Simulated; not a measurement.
# CH₇BGe: trial inputs and their diagnosis

Aim: try 3 inputs for CH₇BGe as typed, read how each ends, and find what has to change.

Method: the settings change from run to run; program: unnamed code, Gaussian basis.

## Step 1: The molecule

The structure was relaxed beforehand with PBE0-D4 in a triple-zeta def2 set.

SMILES `[BH2][GeH2][CH3]`, 10 atoms, charge 0, spin multiplicity 1.

Atoms are counted from 1 here; the program's logs count them from 0.

Bond lengths: B1–Ge2 2.058 Å, B1–H4 1.196 Å, B1–H5 1.195 Å, Ge2–C3 1.959 Å, Ge2–H6 1.546 Å, Ge2–H7 1.547 Å, C3–H8 1.091 Å, C3–H9 1.090 Å, C3–H10 1.091 Å. Angles: Ge2–B1–H4 122.3°, Ge2–B1–H5 119.9°, H4–B1–H5 117.8°, B1–Ge2–C3 115.1°, B1–Ge2–H6 109.1°, B1–Ge2–H7 108.3°, C3–Ge2–H6 109.2°, C3–Ge2–H7 109.0°, H6–Ge2–H7 105.9°, Ge2–C3–H8 110.2°, Ge2–C3–H9 110.7°, Ge2–C3–H10 110.2°, H8–C3–H9 108.6°, H8–C3–H10 108.4°, H9–C3–H10 108.6°.

## Step 2: Attempt 1

File in.yaml:

```yaml
crystal:
  periodic: [false, false, false]
  atoms:
    - {symbol: B, position_ang: [-0.703734, 0.290221, -0.993660]}
    - {symbol: Ge, position_ang: [0.074844, 0.467911, 0.117280]}
    - {symbol: C, position_ang: [0.466155, -0.614299, 0.544195]}
    - {symbol: H, position_ang: [-0.882114, -0.347021, -1.317400]}
    - {symbol: H, position_ang: [-1.156400, 1.022883, -1.148062]}
    - {symbol: H, position_ang: [-0.393558, 1.036855, 0.773739]}
    - {symbol: H, position_ang: [0.933630, 0.910943, -0.203516]}
    - {symbol: H, position_ang: [-0.035187, -1.136672, 0.762229]}
    - {symbol: H, position_ang: [1.023805, -0.591155, 1.215008]}
    - {symbol: H, position_ang: [0.910805, -1.115411, 0.082968]}
basis:
  gaussian: {orbitals: def2-SVP}
hamiltonian: {xc: {name: PBEsol}}
```

Run with:

```bash
dft run in.yaml --threads 2 --pin off --events-out ev --progress --plain --max-ram 4352MiB
```

Output:

```text
Functional definition: PBEsol
  name "PBEsol"
  cite "Perdew et al., Phys. Rev. Lett. 100, 136406 (2008) doi:10.1103/PhysRevLett.100.136406"
  cite "Perdew, Burke & Ernzerhof, Phys. Rev. Lett. 77, 3865 (1996) doi:10.1103/PhysRevLett.77.3865"
  parent pbesol
  exchange = pbesol_x
  correlation = pbesol_c
1069 factors; their error is unknown
mean field evaluation 1: about -58197.8640 eV, gradient 1.0e2 eV
mean field evaluation 2: about -58176.4132 eV, gradient 1.3e2 eV
mean field evaluation 4: about -58218.8901 eV, gradient 1.4e1 eV
mean field evaluation 8: about -58219.0588 eV, gradient 2.4e-1 eV
mean field evaluation 16: about -58219.0089 eV, gradient 3.2e-5 eV
mean field -58219.00887182 eV, -2139.5091137779 hartree, gradient 3.2e-5 eV, S^2 0.000000; 0 other end points of the search recorded, 0 dependent functions left out
reference -58219.00890366 eV, -2139.5091149479 hartree; 25, 25 occupied and 70, 70 virtual orbitals, 1069 factors
Total energy: -58219.00890366 eV, -2139.5091149479 hartree
```

Run time: 1 s. Hardware: 2 threads of Intel Xeon 6975P-C, shared host.

**Diagnosis.** The run converged, but a converged run isn't a right one. The geometry is squeezed well below its size. The shortest distance is 0.74 Å (B1–H4), against 1.09 Å in the relaxed molecule. Its energy is no property of the relaxed molecule. Cure: use the relaxed coordinates.

## Step 3: Attempt 2

File in.yaml:

```yaml
crystal:
  periodic: [false, false, false]
  atoms:
    - {symbol: B, position_ang: [-1.172889, 0.483702, -1.419514]}
    - {symbol: Ge, position_ang: [0.124739, 0.668445, 0.167543]}
    - {symbol: C, position_ang: [0.776924, -1.023831, 0.906992]}
    - {symbol: H, position_ang: [-1.470189, -0.578369, -1.882000]}
    - {symbol: H, position_ang: [-1.652000, 1.461262, -1.913436]}
    - {symbol: H, position_ang: [-0.562226, 1.481222, 1.289566]}
    - {symbol: H, position_ang: [1.333758, 1.518239, -0.290738]}
    - {symbol: H, position_ang: [-0.058644, -1.623817, 1.270382]}
    - {symbol: H, position_ang: [1.462578, -0.844508, 1.735726]}
    - {symbol: H, position_ang: [1.301151, -1.593444, 0.138279]}
basis:
  gaussian: {orbitals: x2c-TZVPPall}
total_charge: -2
hamiltonian: {xc: {name: r2SCANh}}
accuracy: high
```

The command is unchanged.

Output, cut to the lines that bear on the results:

```text
Functional definition: r2SCANh
  name "r2SCANh"
  cite "Bursch, Neugebauer, Ehlert & Grimme, J. Chem. Phys. 156, 134105 (2022) doi:10.1063/5.0086040"
  cite "Furness, Kaplan, Ning, Perdew & Sun, J. Phys. Chem. Lett. 11, 8208 (2020) doi:10.1021/acs.jpclett.0c02405"
  cite "Furness, Kaplan, Ning, Perdew & Sun, J. Phys. Chem. Lett. 11, 9248 (2020) doi:10.1021/acs.jpclett.0c03077"
  parent r2scan
[...]
3634 factors; integrals over basis functions are off by at most 1.9e-8 eV
[...]
mean field -58931.56725865 eV, -2165.6951515042 hartree, gradient 2.7e-8 eV, S^2 0.000000; 3 other end points of the search recorded, 0 dependent functions left out
reference -58931.56725945 eV, -2165.6951515338 hartree; 26, 26 occupied and 182, 182 virtual orbitals, 3634 factors
Total energy: -58931.56725945 eV, -2165.6951515338 hartree
Relativity: scalar
```

It took 29 s on 2 threads of Intel Xeon 6975P-C, shared host; peak memory 1.3 GiB.

What is wrong: The run converged, but a converged run isn't a right one. The charge is far from anything that the molecule holds. It asks for charge -2; the species has 0. Its energy belongs to another ion. Fix: type the charge that the molecule really has.

## Step 4: Attempt 3

File in.yaml:

```yaml
crystal:
  periodic: [false, false, false]
  atoms:
    - {symbol: B, position_ang: [-1.172889, 0.483702, -1.419514]}
    - {symbol: Ge, position_ang: [0.124739, 0.668445, 0.167543]}
    - {symbol: C, position_ang: [0.776924, -1.023831, 0.906992]}
    - {symbol: H, position_ang: [-1.470189, -0.578369, -1.882000]}
    - {symbol: H, position_ang: [-1.652000, 1.461262, -1.913436]}
    - {symbol: H, position_ang: [-0.562226, 1.481222, 1.289566]}
    - {symbol: H, position_ang: [1.333758, 1.518239, -0.290738]}
    - {symbol: H, position_ang: [-0.058644, -1.623817, 1.270382]}
    - {symbol: H, position_ang: [1.462578, -0.844508, 1.735726]}
    - {symbol: H, position_ang: [1.301151, -1.593444, 0.138279]}
basis:
  gaussian: {orbitals: def2-TZVP, final_grid: {core_spheres: 1, valence_spheres: 1, degree: 1}}
hamiltonian: {xc: {name: wB97M-V}}
output: {forces: true}
```

Launched as before.

Output, cut to the lines that bear on the results:

```text
Functional definition: wB97M-V
  name "wB97M-V"
  cite "Mardirossian & Head-Gordon, J. Chem. Phys. 144, 214110 (2016) doi:10.1063/1.4952647"
  cite "Becke, J. Chem. Phys. 107, 8554 (1997) doi:10.1063/1.475007"
  cite "Vydrov & Van Voorhis, J. Chem. Phys. 133, 244103 (2010) doi:10.1063/1.3521275"
  # Of w^i u^j: cxij and so on, Table III.
[...]
  gx(w, u) = 1 - cx + cx01*u + cx10*w
  gss(w, u) = css00 + css04*u^4 + css10*w + css20*w^2 + css43*w^4*u^3
  gos(w, u) = cos00 + cos10*w + (cos20 + cos21*u)*w^2 + (cos60 + cos61*u)*w^6
[...]
      + integral(e_c_pw_mod_opposite_spin*gos(b97_w_opposite, b97_u_opposite)) + vv10(b, c)
1043 factors; their error is unknown
292 factors; integrals over basis functions are off by at most 1.4e-5 eV
[...]
a density is far from that of the atoms, so the factors are made again for it
1318 factors; integrals over basis functions are off by at most 5.2e-4 eV
[...]
Atom 0 at    -1.172889     0.483702    -1.419514 Å, force   -15.608705    47.265157   -23.819138 eV/Å
Atom 1 at     0.124739     0.668445     0.167543 Å, force   -44.437918   -22.828465   -49.140311 eV/Å
Atom 2 at     0.776924    -1.023831     0.906992 Å, force    33.264594   -16.622903    37.957656 eV/Å
Atom 3 at    -1.470189    -0.578369    -1.882000 Å, force     0.828214   -10.266925     4.382716 eV/Å
Atom 4 at    -1.652000     1.461262    -1.913436 Å, force    13.839229     1.556551    16.369285 eV/Å
Atom 5 at    -0.562226     1.481222     1.289566 Å, force    -0.887877     1.792007    -2.035395 eV/Å
Atom 6 at     1.333758     1.518239    -0.290738 Å, force    -2.218121     1.604162    -1.371054 eV/Å
Atom 7 at    -0.058644    -1.623817     1.270382 Å, force     4.380850     6.996815     1.610709 eV/Å
Atom 8 at     1.462578    -0.844508     1.735726 Å, force    10.238104   -16.468330    11.466101 eV/Å
Atom 9 at     1.301151    -1.593444     0.138279 Å, force     0.601630     6.971930     4.579431 eV/Å
Dipole moment:     0.487576    -0.669310     0.551443 e Å
```

Run time: 31 s. Hardware: 2 threads of Intel Xeon 6975P-C, shared host; peak memory 0.41 GiB.

**Diagnosis.** It ended without an error, which proves nothing about the input. The integration grid is far too coarse. Its energy carries the error of the grid. Cure: drop final_grid and take the default grid.

## Step 5: Summary

| attempt | level | ended | cause | time |
| --- | --- | --- | --- | --- |
| 1 | PBEsol/def2-SVP | converged | the geometry is squeezed well below its size | 1 s |
| 2 | r2SCANh/x2c-TZVPPall | converged | the charge is far from anything that the molecule holds | 29 s |
| 3 | wB97M-V/def2-TZVP | converged | the integration grid is far too coarse | 31 s |

**Reading.** 3 converged. The dangerous case is the input that converges on a wrong geometry, charge, spin, basis or grid: often only a look at the input shows it.
